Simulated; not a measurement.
# Ge: S on a Ge site

What does S on a Ge site do to the electrons of Ge (Fd-3m host)? The defect is relaxed in a supercell and its densities are compared with the perfect crystal's.

Computed with an electronic-structure code (DFT PBE, scalar-relativistic, plane waves, PAW, unless a step's input says otherwise).

**1. The structure to begin with**

Symmetry: Fd-3m, No. 227, cubic system. Conventional cell: a = 5.658 Å, b = 5.658 Å, c = 5.658 Å, α = 90.00°, β = 90.00°, γ = 90.00°. Around Ge (site symmetry -43m) lie 4 Ge at 2.45 Å.

As a file:

```cif
data_structure
_symmetry_space_group_name_H-M 'P 1'
_symmetry_Int_Tables_number 1
_cell_length_a 12.0020
_cell_length_b 12.0020
_cell_length_c 12.0020
_cell_angle_alpha 60.000
_cell_angle_beta 60.000
_cell_angle_gamma 60.000
_cell_volume 1222.51
loop_
_atom_site_label
_atom_site_type_symbol
_atom_site_fract_x
_atom_site_fract_y
_atom_site_fract_z
_atom_site_occupancy
Ge1 Ge 0.00000 0.00000 0.00000 1
Ge2 Ge 0.00000 0.00000 0.33333 1
Ge3 Ge 0.00000 0.00000 0.66667 1
Ge4 Ge 0.00000 0.33333 0.00000 1
Ge5 Ge 0.00000 0.33333 0.33333 1
Ge6 Ge 0.00000 0.33333 0.66667 1
Ge7 Ge 0.00000 0.66667 0.00000 1
Ge8 Ge 0.00000 0.66667 0.33333 1
Ge9 Ge 0.00000 0.66667 0.66667 1
Ge10 Ge 0.33333 0.00000 0.00000 1
Ge11 Ge 0.33333 0.00000 0.33333 1
Ge12 Ge 0.33333 0.00000 0.66667 1
Ge13 Ge 0.33333 0.33333 0.00000 1
Ge14 Ge 0.33333 0.33333 0.33333 1
Ge15 Ge 0.33333 0.33333 0.66667 1
Ge16 Ge 0.33333 0.66667 0.00000 1
Ge17 Ge 0.33333 0.66667 0.33333 1
Ge18 Ge 0.33333 0.66667 0.66667 1
Ge19 Ge 0.66667 0.00000 0.00000 1
Ge20 Ge 0.66667 0.00000 0.33333 1
Ge21 Ge 0.66667 0.00000 0.66667 1
Ge22 Ge 0.66667 0.33333 0.00000 1
Ge23 Ge 0.66667 0.33333 0.33333 1
Ge24 Ge 0.66667 0.33333 0.66667 1
Ge25 Ge 0.66667 0.66667 0.00000 1
Ge26 Ge 0.66667 0.66667 0.33333 1
Ge27 Ge 0.66667 0.66667 0.66667 1
Ge28 Ge 0.08333 0.08333 0.08333 1
Ge29 Ge 0.08333 0.08333 0.41667 1
Ge30 Ge 0.08333 0.08333 0.75000 1
Ge31 Ge 0.08333 0.41667 0.08333 1
Ge32 Ge 0.08333 0.41667 0.41667 1
Ge33 Ge 0.08333 0.41667 0.75000 1
Ge34 Ge 0.08333 0.75000 0.08333 1
Ge35 Ge 0.08333 0.75000 0.41667 1
Ge36 Ge 0.08333 0.75000 0.75000 1
Ge37 Ge 0.41667 0.08333 0.08333 1
Ge38 Ge 0.41667 0.08333 0.41667 1
Ge39 Ge 0.41667 0.08333 0.75000 1
Ge40 Ge 0.41667 0.41667 0.08333 1
Ge41 Ge 0.41667 0.41667 0.41667 1
Ge42 Ge 0.41667 0.41667 0.75000 1
Ge43 Ge 0.41667 0.75000 0.08333 1
Ge44 Ge 0.41667 0.75000 0.41667 1
Ge45 Ge 0.41667 0.75000 0.75000 1
Ge46 Ge 0.75000 0.08333 0.08333 1
Ge47 Ge 0.75000 0.08333 0.41667 1
Ge48 Ge 0.75000 0.08333 0.75000 1
Ge49 Ge 0.75000 0.41667 0.08333 1
Ge50 Ge 0.75000 0.41667 0.41667 1
Ge51 Ge 0.75000 0.41667 0.75000 1
Ge52 Ge 0.75000 0.75000 0.08333 1
Ge53 Ge 0.75000 0.75000 0.41667 1
Ge54 Ge 0.75000 0.75000 0.75000 1
```

The runs take a perfect supercell of 54 atoms; the defect goes to fractional position (0.000, 0.000, 0.000).

**2. The perfect supercell**

The input, input.yaml:

```yaml
crystal:
  lattice:
    - [0.0, 8.48673, 8.48673]
    - [8.48673, 0.0, 8.48673]
    - [8.48673, 8.48673, 0.0]
  atoms:
    - { symbol: Ge, position: [0.0, 0.0, 0.0] }
    - { symbol: Ge, position: [0.0, 0.0, 0.333333] }
    - { symbol: Ge, position: [0.0, 0.0, 0.666667] }
    - { symbol: Ge, position: [0.0, 0.333333, 0.0] }
    - { symbol: Ge, position: [0.0, 0.333333, 0.333333] }
    - { symbol: Ge, position: [0.0, 0.333333, 0.666667] }
    - { symbol: Ge, position: [0.0, 0.666667, 0.0] }
    - { symbol: Ge, position: [0.0, 0.666667, 0.333333] }
    - { symbol: Ge, position: [0.0, 0.666667, 0.666667] }
    - { symbol: Ge, position: [0.333333, 0.0, 0.0] }
    - { symbol: Ge, position: [0.333333, 0.0, 0.333333] }
    - { symbol: Ge, position: [0.333333, 0.0, 0.666667] }
    - { symbol: Ge, position: [0.333333, 0.333333, 0.0] }
    - { symbol: Ge, position: [0.333333, 0.333333, 0.333333] }
    - { symbol: Ge, position: [0.333333, 0.333333, 0.666667] }
    - { symbol: Ge, position: [0.333333, 0.666667, 0.0] }
    - { symbol: Ge, position: [0.333333, 0.666667, 0.333333] }
    - { symbol: Ge, position: [0.333333, 0.666667, 0.666667] }
    - { symbol: Ge, position: [0.666667, 0.0, 0.0] }
    - { symbol: Ge, position: [0.666667, 0.0, 0.333333] }
    - { symbol: Ge, position: [0.666667, 0.0, 0.666667] }
    - { symbol: Ge, position: [0.666667, 0.333333, 0.0] }
    - { symbol: Ge, position: [0.666667, 0.333333, 0.333333] }
    - { symbol: Ge, position: [0.666667, 0.333333, 0.666667] }
    - { symbol: Ge, position: [0.666667, 0.666667, 0.0] }
    - { symbol: Ge, position: [0.666667, 0.666667, 0.333333] }
    - { symbol: Ge, position: [0.666667, 0.666667, 0.666667] }
    - { symbol: Ge, position: [0.083333, 0.083333, 0.083333] }
    - { symbol: Ge, position: [0.083333, 0.083333, 0.416667] }
    - { symbol: Ge, position: [0.083333, 0.083333, 0.75] }
    - { symbol: Ge, position: [0.083333, 0.416667, 0.083333] }
    - { symbol: Ge, position: [0.083333, 0.416667, 0.416667] }
    - { symbol: Ge, position: [0.083333, 0.416667, 0.75] }
    - { symbol: Ge, position: [0.083333, 0.75, 0.083333] }
    - { symbol: Ge, position: [0.083333, 0.75, 0.416667] }
    - { symbol: Ge, position: [0.083333, 0.75, 0.75] }
    - { symbol: Ge, position: [0.416667, 0.083333, 0.083333] }
    - { symbol: Ge, position: [0.416667, 0.083333, 0.416667] }
    - { symbol: Ge, position: [0.416667, 0.083333, 0.75] }
    - { symbol: Ge, position: [0.416667, 0.416667, 0.083333] }
    - { symbol: Ge, position: [0.416667, 0.416667, 0.416667] }
    - { symbol: Ge, position: [0.416667, 0.416667, 0.75] }
    - { symbol: Ge, position: [0.416667, 0.75, 0.083333] }
    - { symbol: Ge, position: [0.416667, 0.75, 0.416667] }
    - { symbol: Ge, position: [0.416667, 0.75, 0.75] }
    - { symbol: Ge, position: [0.75, 0.083333, 0.083333] }
    - { symbol: Ge, position: [0.75, 0.083333, 0.416667] }
    - { symbol: Ge, position: [0.75, 0.083333, 0.75] }
    - { symbol: Ge, position: [0.75, 0.416667, 0.083333] }
    - { symbol: Ge, position: [0.75, 0.416667, 0.416667] }
    - { symbol: Ge, position: [0.75, 0.416667, 0.75] }
    - { symbol: Ge, position: [0.75, 0.75, 0.083333] }
    - { symbol: Ge, position: [0.75, 0.75, 0.416667] }
    - { symbol: Ge, position: [0.75, 0.75, 0.75] }
basis:
  ecutwfc: 420
  fft_grid_basis: typed
kpoints:
  mp_grid: { grid: [1, 1, 1] }
hamiltonian:
  xc: pbe
  pseudopotentials: { kind: paw }
scf:
  occupations: { method: gaussian, width: 0.05 }
output:
  forces: true
  stress: false
  eigenvalues: true
  bader: false
  write_density: true
  volumetric_format: npy
```

Command:

```bash
$ dft run input.yaml --threads 8 --pin off --max-ram 16384MiB --backend cpu --events-out ev --progress --plain --runs-dir out
```

The log of the run, cut to the lines that bear on the results:

```text
Warning: the atoms were moved onto the symmetric positions of the space group found under crystal.symmetry.tolerance 1.0e-5 (fractional; no operation is sought that the atoms, as they stand in a round, miss by more than twice it, and no atom is moved by as much as it), and the run uses [...]
Warning: RAYON_NUM_THREADS=8 ignored (pool sized by the plan → 8); use --threads N
[...]
Pseudopotentials: kind: paw
Pseudopotential: Ge, paw, valence charge 14, recommended cutoff 420 eV (normal), Ge.paw
Functional definition: PBE
[...]
Crystal: 54 atoms, lattice volume = 1222.506 Å³
Basis set: ecut = 420 eV, 23973 PW (Γ), exchange–correlation on 162×162×162 points (8 copies of the dense FFT grid, shifted against one another)
Bands: 454, of which v1, the nominal top of the filled ones, is band 378 counted from 1 (377 counted from 0)
Symmetry: 1296 space group operations
[...]
SCF iter   7: F=-231907.569050 eV  HF=-231907.569050 eV  |F-HF|=2.33e-10  |Δ(HF+E_count)|=   1.83e-9  Δρ=6.90e-8  dr2=2.71e-11  ethr=1.00e-12  ⟨swp⟩=1.0  Hψ=960  notcnv=0
[...]
SCF converged after 7 iterations
Free energy (F): -231907.569050 eV
[...]
E sigma→0 (E₀):  -231907.531037 eV
Entropy (-TS):   -0.076025 eV (-1.408 meV/atom)
Fermi energy:    8.715950 eV
[...]
--- Forces (eV/Å), atoms counted from 1 ---
  atom   1  Ge     0.00000000     0.00000000    -0.00000000
  atom   2  Ge     0.00000000     0.00000000    -0.00000000
  atom   3  Ge     0.00000000     0.00000000    -0.00000000
  atom   4  Ge     0.00000000     0.00000000     0.00000000
  atom   5  Ge     0.00000000     0.00000000     0.00000000
  atom   6  Ge     0.00000000     0.00000000     0.00000000
  atom   7  Ge     0.00000000     0.00000000     0.00000000
  atom   8  Ge     0.00000000     0.00000000    -0.00000000
[...]
--- Band table (eV) ---
[...]
```

Run time: 3.2 s. Hardware: 8 threads of AMD EPYC 9R45 (Zen 5), shared host; peak memory 1.9 GiB.

**3. Relaxing the defect cell**

Atoms within 3.2 Å of the site are nudged at random by about 0.03 Å, and the nearest get small starting moments, so that symmetry and spin can break.

input.yaml: that of step 2 with these lines changed.

```diff
@@ -6,3 +6,3 @@
   atoms:
-    - { symbol: Ge, position: [0.0, 0.0, 0.0] }
+    - { symbol: S, position: [0.0006020408, 0.0020649933, -0.0036922955], spin: 0.5 }
     - { symbol: Ge, position: [0.0, 0.0, 0.333333] }
@@ -33,5 +33,5 @@
     - { symbol: Ge, position: [0.666667, 0.666667, 0.666667] }
-    - { symbol: Ge, position: [0.083333, 0.083333, 0.083333] }
+    - { symbol: Ge, position: [0.0810108578, 0.087463372, 0.0839509685], spin: 0.5 }
     - { symbol: Ge, position: [0.083333, 0.083333, 0.416667] }
-    - { symbol: Ge, position: [0.083333, 0.083333, 0.75] }
+    - { symbol: Ge, position: [0.0800521199, 0.0867296463, 0.7538096178], spin: 0.5 }
     - { symbol: Ge, position: [0.083333, 0.416667, 0.083333] }
@@ -39,3 +39,3 @@
     - { symbol: Ge, position: [0.083333, 0.416667, 0.75] }
-    - { symbol: Ge, position: [0.083333, 0.75, 0.083333] }
+    - { symbol: Ge, position: [0.0870848266, 0.751513631, 0.0776251449], spin: 0.5 }
     - { symbol: Ge, position: [0.083333, 0.75, 0.416667] }
@@ -51,3 +51,3 @@
     - { symbol: Ge, position: [0.416667, 0.75, 0.75] }
-    - { symbol: Ge, position: [0.75, 0.083333, 0.083333] }
+    - { symbol: Ge, position: [0.7492191876, 0.0787897034, 0.0865784249], spin: 0.5 }
     - { symbol: Ge, position: [0.75, 0.083333, 0.416667] }
@@ -60,2 +60,4 @@
     - { symbol: Ge, position: [0.75, 0.75, 0.75] }
+magnetization:
+  spin_polarized: true
 basis:
@@ -73,5 +75,10 @@
   stress: false
-  eigenvalues: true
+  eigenvalues: false
   bader: false
-  write_density: true
+  write_density: false
   volumetric_format: npy
+  populations: true
+relax:
+  adjacent_minimum: "off"
+  max_steps: 30
+  f_tol: 0.05
```

Command:

```bash
$ dft run input.yaml --threads 8 --pin off --max-ram 16384MiB --backend cpu --events-out ev --progress --plain --runs-dir out
```

The log of the run:

```text
settings of this run that can trade accuracy for cost: output.eigenvalues: false. Do not mix this run's numbers with those of runs without the same settings; the input reference describes each key
Warning: RAYON_NUM_THREADS=8 ignored (pool sized by the plan → 8); use --threads N
Engine: dft, x86_64-unknown-linux-gnu
[... 1 set-up line as earlier in the session ...]
Pseudopotential: S, paw, valence charge 6, recommended cutoff 420 eV (normal), S.paw
[... 2 set-up lines as earlier in the session ...]
  parameter kappa = 0.804
  parameter beta = 0.06672455060314922
  exchange = pbe_x(kappa = kappa, mu = beta*pi^2/3)
  correlation = pbe_c(beta = beta)
Crystal: 54 atoms, lattice volume = 1222.506 Å³
Basis set: ecut = 420 eV, 23973 PW (Γ), exchange–correlation on 162×162×162 points (8 copies of the dense FFT grid, shifted against one another)
Bands: 451, of which v1, the nominal top of the filled ones, is band 374 counted from 1 (373 counted from 0)
Symmetry: 1 space group operations
Space group: P1 (ITA 1), of the structure as read, at distance tolerance 1.1e-4 Å
Magnetic group: BNS 1.1 (UNI 1), of the structure as read, at distance tolerance 1.1e-4 Å
k-points: 1
Non-local potential: S, projectors of the file, l = 0: 2, l = 1: 2, l = 2: 2
Non-local potential: Ge, projectors of the file, l = 0: 2, l = 1: 2, l = 2: 3, l = 3: 1
PAW form: soft (Blöchl's): semilocal exchange-correlation on the pseudo side does not see the compensation charge
PAW one-centre angular grid: S, 110 points (default); XC on 64 Gauss nodes
PAW one-centre angular grid: Ge, 590 points (default); XC on 64 Gauss nodes
Initial density: superposition of atomic densities (chi_scale 0.1, normalization cell, long waves kept (reshape's long-wave potential 0.18 eV rms))
Starting moments: Σ|m| = 2.5 μB on 5 of 54 sites
Initial wavefunctions: pseudopotential atomic-orbital guess
Functional: x = pbe(κ = 0.804, μ = 0.2195149727645171), c = pbe(β = 0.06672455060314922)
SCF iter   1: F=—  HF=-228519.294535 eV  |F-HF|=—  |Δ(HF+E_count)|=         —  Δρ=2.45e-2 (↑2.42e-2 ↓2.45e-2)  dr2=2.92e1  dr2_m=1.99e0  M=0.017 μB ∫|m|=0.362 μB  β_m=0.30  ethr=3.10e-3  ⟨swp⟩=5.0  Hψ=3026  notcnv=0  defer=31
preconditioner: auto → Resta (q_TF=auto, 2.514 Å⁻¹)  ε∞=2.7  [insulator: Δε(μ)=0.172 eV  Ē_g=22.425 eV  σ=0.050 eV  W_gap=0.98  n_scr=330 (ndim 8)  ℏωp=29.0 eV  f_vac=0.000  D(μ)=1.60/eV (n_scr^D=0)  ε∞_Penn≈2.7]
spin=Collinear: Resta preconditioning applied to the charge; magnetization (m = ρ↑ − ρ↓) channel mixes plain (no charge-response kernel on spin).
SCF iter   2: F=—  HF=-228516.642352 eV  |F-HF|=—  |Δ(HF+E_count)|=    2.65e0  Δρ=1.81e-2 (↑1.74e-2 ↓1.81e-2)  dr2=1.09e1  dr2_m=9.93e-1  M=0.007 μB ∫|m|=0.234 μB  β_m=0.30  ethr=3.10e-3  ⟨swp⟩=2.0  Hψ=1048  notcnv=0  defer=109
SCF iter   3: F=—  HF=-228515.545436 eV  |F-HF|=—  |Δ(HF+E_count)|=    1.10e0  Δρ=1.03e-2 (↑9.61e-3 ↓1.03e-2)  dr2=2.84e0  dr2_m=4.93e-1  M=0.004 μB ∫|m|=0.204 μB  β_m=0.30  ethr=1.46e-3  ⟨swp⟩=2.5  Hψ=907  notcnv=0  defer=132
SCF iter   4: F=—  HF=-228515.337721 eV  |F-HF|=—  |Δ(HF+E_count)|=   2.08e-1  Δρ=4.89e-3 (↑4.89e-3 ↓4.83e-3)  dr2=1.10e-1  dr2_m=2.45e-1  M=0.002 μB ∫|m|=0.150 μB  β_m=0.30  ethr=3.79e-4  ⟨swp⟩=2.5  Hψ=1284  notcnv=0  defer=132
SCF iter   5: F=—  HF=-228515.410907 eV  |F-HF|=—  |Δ(HF+E_count)|=   7.32e-2  Δρ=3.43e-3 (↑3.43e-3 ↓3.42e-3)  dr2=3.85e-2  dr2_m=1.22e-1  M=0.001 μB ∫|m|=0.114 μB  β_m=0.30  ethr=1.48e-5  ⟨swp⟩=2.0  Hψ=934  notcnv=0  defer=132
SCF iter   6: F=—  HF=-228515.480377 eV  |F-HF|=—  |Δ(HF+E_count)|=   6.95e-2  Δρ=2.36e-3 (↑2.35e-3 ↓2.36e-3)  dr2=6.05e-3  dr2_m=6.06e-2  M=0.001 μB ∫|m|=0.088 μB  β_m=0.30  ethr=5.15e-6  ⟨swp⟩=2.0  Hψ=1331  notcnv=0  defer=132
SCF iter   7: F=—  HF=-228515.496075 eV  |F-HF|=—  |Δ(HF+E_count)|=   1.57e-2  Δρ=1.65e-3 (↑1.65e-3 ↓1.64e-3)  dr2=7.29e-4  dr2_m=3.02e-2  M=0.001 μB ∫|m|=0.068 μB  β_m=0.30  ethr=8.08e-7  ⟨swp⟩=2.0  Hψ=1324  notcnv=0  defer=132
Mixer restart at iter 7: flushing history
[... 125 lines left out ...]
    - { symbol: Ge, position: [0.085537395796733, 0.08565469104090176, 0.08544774380113648] }
    - { symbol: Ge, position: [0.08424607093795038, 0.08438158805983136, 0.41568644121589815] }
    - { symbol: Ge, position: [0.08559748139954047, 0.08576997218775438, 0.7430227349598972] }
    - { symbol: Ge, position: [0.08436182859579866, 0.41566422232248346, 0.08442516337979844] }
    - { symbol: Ge, position: [0.0842124278757401, 0.41590595083682125, 0.4156700319429193] }
    - { symbol: Ge, position: [0.08316778070537703, 0.4163760993055833, 0.7502957602376484] }
    - { symbol: Ge, position: [0.08559913302738009, 0.743379848337986, 0.08546029780028686] }
    - { symbol: Ge, position: [0.08316005488965711, 0.7504025702119701, 0.41625605773295404] }
    - { symbol: Ge, position: [0.08322163203100097, 0.7503288186414492, 0.7502729658220266] }
    - { symbol: Ge, position: [0.415615385977578, 0.08443498895874763, 0.08434582088217824] }
    - { symbol: Ge, position: [0.41563159782714204, 0.08448191394335419, 0.41559514489195026] }
    - { symbol: Ge, position: [0.41621057745993495, 0.08336046403250397, 0.7502384063621683] }
    - { symbol: Ge, position: [0.4156397756852045, 0.41582404439612497, 0.08429551587194445] }
    - { symbol: Ge, position: [0.41645223838871875, 0.41663775874160897, 0.41650832808061294] }
    - { symbol: Ge, position: [0.4165121099209551, 0.41665706738171016, 0.7503386322144368] }
    - { symbol: Ge, position: [0.4162035800399843, 0.7503819889949908, 0.08324889902456145] }
    - { symbol: Ge, position: [0.4164863844192519, 0.7505294357126069, 0.41651270117009387] }
    - { symbol: Ge, position: [0.41622766769283337, 0.7504081280134018, 0.7501973751641794] }
    - { symbol: Ge, position: [0.7432002123095776, 0.08575214929534941, 0.08546470291687297] }
    - { symbol: Ge, position: [0.750205341365926, 0.08332335429883925, 0.41624517303447583] }
    - { symbol: Ge, position: [0.7501981715940444, 0.08334846255364292, 0.7502690596165114] }
    - { symbol: Ge, position: [0.7502316212201029, 0.416355689977992, 0.08326976686188203] }
    - { symbol: Ge, position: [0.7503880064456859, 0.41660715050369823, 0.4165411362131244] }
    - { symbol: Ge, position: [0.7501881307066359, 0.41641574364742595, 0.7502372776605595] }
    - { symbol: Ge, position: [0.7502761717846163, 0.750332658876979, 0.08328235609086843] }
    - { symbol: Ge, position: [0.7502104611522475, 0.7504214649115089, 0.4162208747216699] }
    - { symbol: Ge, position: [0.7499521803140724, 0.7501206131007502, 0.7500271249743811] }
--- Löwdin populations: 54 sites ---
  site symbol       q [e]    m [muB]
     0      S      6.1951     0.0000
     1     Ge     13.9917    -0.0000
     2     Ge     13.9917     0.0000
     3     Ge     13.9915     0.0000
     4     Ge     13.9649    -0.0000
     5     Ge     13.9918    -0.0000
     6     Ge     13.9915     0.0000
     7     Ge     13.9918    -0.0000
     8     Ge     13.9713    -0.0000
     9     Ge     13.9915     0.0000
    10     Ge     13.9649    -0.0000
    11     Ge     13.9918    -0.0000
    12     Ge     13.9648     0.0000
    13     Ge     13.9650    -0.0000
    14     Ge     13.9792     0.0000
    15     Ge     13.9916     0.0000
    16     Ge     13.9793    -0.0000
    17     Ge     13.9792     0.0000
    18     Ge     13.9915     0.0000
    19     Ge     13.9918    -0.0000
    20     Ge     13.9713    -0.0000
    21     Ge     13.9916     0.0000
    22     Ge     13.9793    -0.0000
    23     Ge     13.9792     0.0000
    24     Ge     13.9712     0.0000
    25     Ge     13.9793    -0.0000
    26     Ge     13.9714    -0.0000
    27     Ge     13.8857     0.0000
    28     Ge     13.9955     0.0000
    29     Ge     13.8849    -0.0000
    30     Ge     13.9956    -0.0000
    31     Ge     13.9954    -0.0000
    32     Ge     13.9822     0.0000
    33     Ge     13.8854     0.0000
    34     Ge     13.9822     0.0000
    35     Ge     13.9821     0.0000
    36     Ge     13.9956     0.0000
    37     Ge     13.9954    -0.0000
    38     Ge     13.9822     0.0000
    39     Ge     13.9955    -0.0000
    40     Ge     13.9804     0.0000
    41     Ge     13.9804    -0.0000
    42     Ge     13.9823    -0.0000
    43     Ge     13.9804     0.0000
    44     Ge     13.9821     0.0000
    45     Ge     13.8855     0.0000
    46     Ge     13.9822     0.0000
    47     Ge     13.9821     0.0000
    48     Ge     13.9822    -0.0000
    49     Ge     13.9804     0.0000
    50     Ge     13.9821     0.0000
    51     Ge     13.9822    -0.0000
    52     Ge     13.9821     0.0000
    53     Ge     13.9925     0.0000
  spilling = 0.001431 (of n_electrons = 748.000000)
settings of this run that can trade accuracy for cost: output.eigenvalues: false. Do not mix this run's numbers with those of runs without the same settings; the input reference describes each key
```

Wall time 21 s (8 threads of AMD EPYC 9R45 (Zen 5), shared host); peak memory 3.1 GiB.

```tsv
step	energy from step 1 (eV)	largest force component (eV/Å)
1	0.000	1.098
2	-0.185	0.138
3	-0.193	0.064
4	-0.196	0.013
```

(Continued in part 2 of 3.)
